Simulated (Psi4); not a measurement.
**CSeO (carbonyl selenide) at SVWN5/def2-TZVP**

Aim: the vertical singlet–triplet gap of CSeO (carbonyl selenide) at SVWN5/def2-TZVP, from 2 runs. 

The results are computed with Psi4 1.11.

1 further run of the same task is left out (it didn't finish).

**The experiment to reproduce.**

From NIST CCCBDB, for the gas: dipole moment 0.75 D.

The runs below are set against these values where they give the same quantity.

## (1) The structure to begin with

The species is CSeO (3 atoms), meant as a singlet with charge 0. SMILES: `O=C=[Se]`. The shape is that of a PBE0-D4/def2-TZVP optimisation.

Bond lengths: O1–C2 1.149 Å, C2–Se3 1.707 Å. Angles: O1–C2–Se3 180.0°.

## (2) The energy at SVWN5/def2-TZVP

File cose.xyz:

```xyz
3
COSe
O     -0.819960     0.994920    -0.346520
C     -0.114120     0.138480    -0.048230
Se     0.934090    -1.133390     0.394750
```

File job.py:

```python
import psi4

psi4.set_memory(1600000000)
psi4.set_num_threads(1)
psi4.core.set_output_file('psi4.out', False)

with open('cose.xyz') as f:
    atoms = ''.join(f.readlines()[2:])
geom = psi4.geometry('0 1\n' + atoms + 'symmetry c1\nno_reorient\nno_com')

psi4.set_options({
    'basis': 'def2-TZVP',
    'puream': True,
    'e_convergence': 1e-09,
    'd_convergence': 1e-08,
    'scf_type': 'pk',
    'dft_radial_points': 99,
    'dft_spherical_points': 590,
})

result, w = psi4.energy("scf", dft_functional={"name": "SVWN5", "x_functionals": {"LDA_X": {}}, "c_functionals": {"LDA_C_VWN": {}}}, molecule=geom, return_wfn=True)
psi4.oeprop(w, "MULLIKEN_CHARGES", "QUADRUPOLE", "MAYER_INDICES", title="SCF")
print('E =', round(result, 9))
for k, v in sorted(psi4.core.scalar_variables().items()):
    print(f'{k:45s} {v:18.10f}')
```

Run with:

```console
$ python job.py
```

psi4.out:

```text
[...]
  Running in c1 symmetry.
[...]
  Nuclear repulsion =  135.757233553286937
[...]
  Multiplicity = 1
[...]
  Nalpha       = 24
  Nbeta        = 24
[...]
    Number of basis functions: 110
[...]
   @RKS iter   1: -2509.85720747407186   -1.68248e+00   2.02670e-02 ADIIS/DIIS
[...]
   @RKS iter  12: -2510.67053020844105   -2.27374e-12   3.81791e-09 DIIS
[...]
    Orbital Energies [Eh]
    ---------------------
    Doubly Occupied:
       1A   -451.346367     2A    -57.361044     3A    -51.570683
       4A    -51.567831     5A    -51.567831     6A    -18.697068
       7A     -9.935969     8A     -7.541648     9A     -5.554728
      10A     -5.545356    11A     -5.545356    12A     -2.014485
      13A     -2.010395    14A     -2.010395    15A     -2.003139
      16A     -2.003139    17A     -1.055491    18A     -0.720760
      19A     -0.498999    20A     -0.439119    21A     -0.439119
      22A     -0.423748    23A     -0.261886    24A     -0.261886
[...]
  @RKS Final Energy: -2510.67053020844105
   => Energetics <=
    Nuclear Repulsion Energy =            135.7572335532869374
    One-Electron Energy =               -3766.6696455812070781
    Two-Electron Energy =                1216.9899554017924856
    DFT Exchange-Correlation Energy =     -96.7480735823133529
    Empirical Dispersion Energy =           0.0000000000000000
    VV10 Nonlocal Energy =                  0.0000000000000000
    Total Energy =                      -2510.6705302084410505
[...]
 Multipole Moments:
 ------------------------------------------------------------------------------------
     Multipole            Electronic (a.u.)      Nuclear  (a.u.)        Total (a.u.)
 ------------------------------------------------------------------------------------
 L = 1.  Multiply by 2.5417464519 to convert [e a0] to [Debye]
 Dipole X            :        -46.1305423           46.3259935            0.1954512
 Dipole Y            :         55.9727873          -56.2099414           -0.2371541
 Dipole Z            :        -19.4948885           19.5774871            0.0825985
 Magnitude           :                                                    0.3182228
 L = 2.  Multiply by 1.3450342976 to convert [e a0^2] to [Debye ang]
 Quadrupole XX       :       -146.6027625          125.4252095          -21.1775530
 Quadrupole XY       :        151.8802825         -152.1865624           -0.3062798
[...]
  Mulliken Charges: (a.u.)
   Center  Symbol    Alpha    Beta     Spin     Total
       1     O     4.01341  4.01341  0.00000 -0.02681
       2     C     2.95571  2.95571  0.00000  0.08858
       3    SE    17.03089 17.03089  0.00000 -0.06177
   Total alpha = 24.00000, Total beta = 24.00000, Total charge =  0.00000
  Mayer Bond Indices:
[...]
```

On the terminal:

```text
E = -2510.670530208
CURRENT ENERGY                                  -2510.6705302084
CURRENT REFERENCE ENERGY                        -2510.6705302084
DD SOLVATION ENERGY                                 0.0000000000
DFT FUNCTIONAL TOTAL ENERGY                     -2510.6705302084
DFT TOTAL ENERGY                                -2510.6705302084
DFT VV10 ENERGY                                     0.0000000000
DFT XC ENERGY                                     -96.7480735823
GRID ELECTRONS ALPHA                               24.0000000038
GRID ELECTRONS BETA                                24.0000000038
GRID ELECTRONS TOTAL                               48.0000000076
NUCLEAR REPULSION ENERGY                          135.7572335533
ONE-ELECTRON ENERGY                             -3766.6696455812
PCM POLARIZATION ENERGY                             0.0000000000
PE ENERGY                                           0.0000000000
SCF ITERATION ENERGY                            -2510.6705302084
SCF ITERATIONS                                     12.0000000000
SCF TOTAL ENERGY                                -2510.6705302084
TWO-ELECTRON ENERGY                              1216.9899554018
XC GRID RADIAL POINTS                              99.0000000000
XC GRID SPHERICAL POINTS                          590.0000000000
XC GRID TOTAL POINTS                           165649.0000000000
```

Wall time 6 s (1 thread of Intel Xeon 6975P-C (Granite Rapids), shared host); peak memory 0.55 GiB.

## (3) The triplet at the same level

File cose.in:

```
memory 1600 MB

molecule {
  0 3
  O     -0.819960     0.994920    -0.346520
  C     -0.114120     0.138480    -0.048230
  Se     0.934090    -1.133390     0.394750
  symmetry c1
}

set globals {
  basis                def2-TZVP
  reference            uks
  puream               true
  e_convergence        1e-09
  d_convergence        1e-08
  scf_type             pk
  dft_radial_points    99
  dft_spherical_points 590
  maxiter              100
}

energy_value, wavefunction = energy('scf', dft_functional={"name": "SVWN5", "x_functionals": {"LDA_X": {}}, "c_functionals": {"LDA_C_VWN": {}}}, return_wfn=True)
print_variables()
```

Run with:

```console
$ psi4 -i cose.in -o cose.out -n 1
```

cose.out:

```text
[...]
  Running in c1 symmetry.
[...]
  Nuclear repulsion =  135.757233553286994
[...]
  Multiplicity = 3
[...]
  Nalpha       = 25
  Nbeta        = 23
[...]
    Number of basis functions: 110
[...]
   @UKS iter   1: -2509.67651463685888   -1.50179e+00   1.98813e-02 DIIS/ADIIS
[...]
   @UKS iter  18: -2510.49465198798043   -4.00178e-11   7.38499e-09 DIIS
[...]
   @S^2 Observed:                2.002213548E+00
[...]
    Orbital Energies [Eh]
    ---------------------
    Alpha Occupied:
       1A   -451.387320     2A    -57.400096     3A    -51.610302
       4A    -51.608662     5A    -51.605826     6A    -18.667617
       7A     -9.868250     8A     -7.581594     9A     -5.593329
      10A     -5.590922    11A     -5.581318    12A     -2.054965
      13A     -2.053871    14A     -2.046424    15A     -2.044572
      16A     -2.043084    17A     -1.028449    18A     -0.746615
      19A     -0.488773    20A     -0.429511    21A     -0.426085
      22A     -0.418543    23A     -0.303715    24A     -0.280350
      25A     -0.083568
    Alpha Virtual:
[...]
  @UKS Final Energy: -2510.49465198798043
   => Energetics <=
    Nuclear Repulsion Energy =            135.7572335532869943
    One-Electron Energy =               -3765.7690372367601412
    Two-Electron Energy =                1216.3033156834658257
    DFT Exchange-Correlation Energy =     -96.7861639879727846
    Empirical Dispersion Energy =           0.0000000000000000
    VV10 Nonlocal Energy =                  0.0000000000000000
    Total Energy =                      -2510.4946519879804328
[...]
 Multipole Moments:
 ------------------------------------------------------------------------------------
     Multipole            Electronic (a.u.)      Nuclear  (a.u.)        Total (a.u.)
 ------------------------------------------------------------------------------------
 L = 1.  Multiply by 2.5417464519 to convert [e a0] to [Debye]
 Dipole X            :         -0.0000228            0.0000204           -0.0000024
 Dipole Y            :         -0.0000039            0.0000033           -0.0000006
 Dipole Z            :         -7.6872735            6.9137847           -0.7734889
 Magnitude           :                                                    0.7734889
[...]
```

Wall time 11 s (1 thread of Intel Xeon 6975P-C (Granite Rapids), shared host); peak memory 0.55 GiB.

## (4) Outcome

At SVWN5/def2-TZVP:

| quantity | value |
| --- | --- |
| singlet: total energy | -2510.67053 Eh |
| singlet: dipole moment | 0.81 D |
| singlet: HOMO energy | -7.13 eV |
| singlet: LUMO energy | -2.17 eV |
| singlet: HOMO–LUMO gap | 4.96 eV |
| triplet: total energy | -2510.49465 Eh |
| triplet: dipole moment | 1.97 D |
| triplet: HOMO energy (highest over α and β) | -2.27 eV |
| triplet: ⟨S²⟩ | 2.002 |
| vertical energy of the triplet above the singlet | 4.786 eV |

What this shows: At this shape the triplet lies 4.79 eV (110 kcal/mol) above the singlet. At SVWN5/def2-TZVP: Experiment gives 0.75 D for the dipole moment (NIST CCCBDB), so the computed value is 0.06 D (8 %) too high.
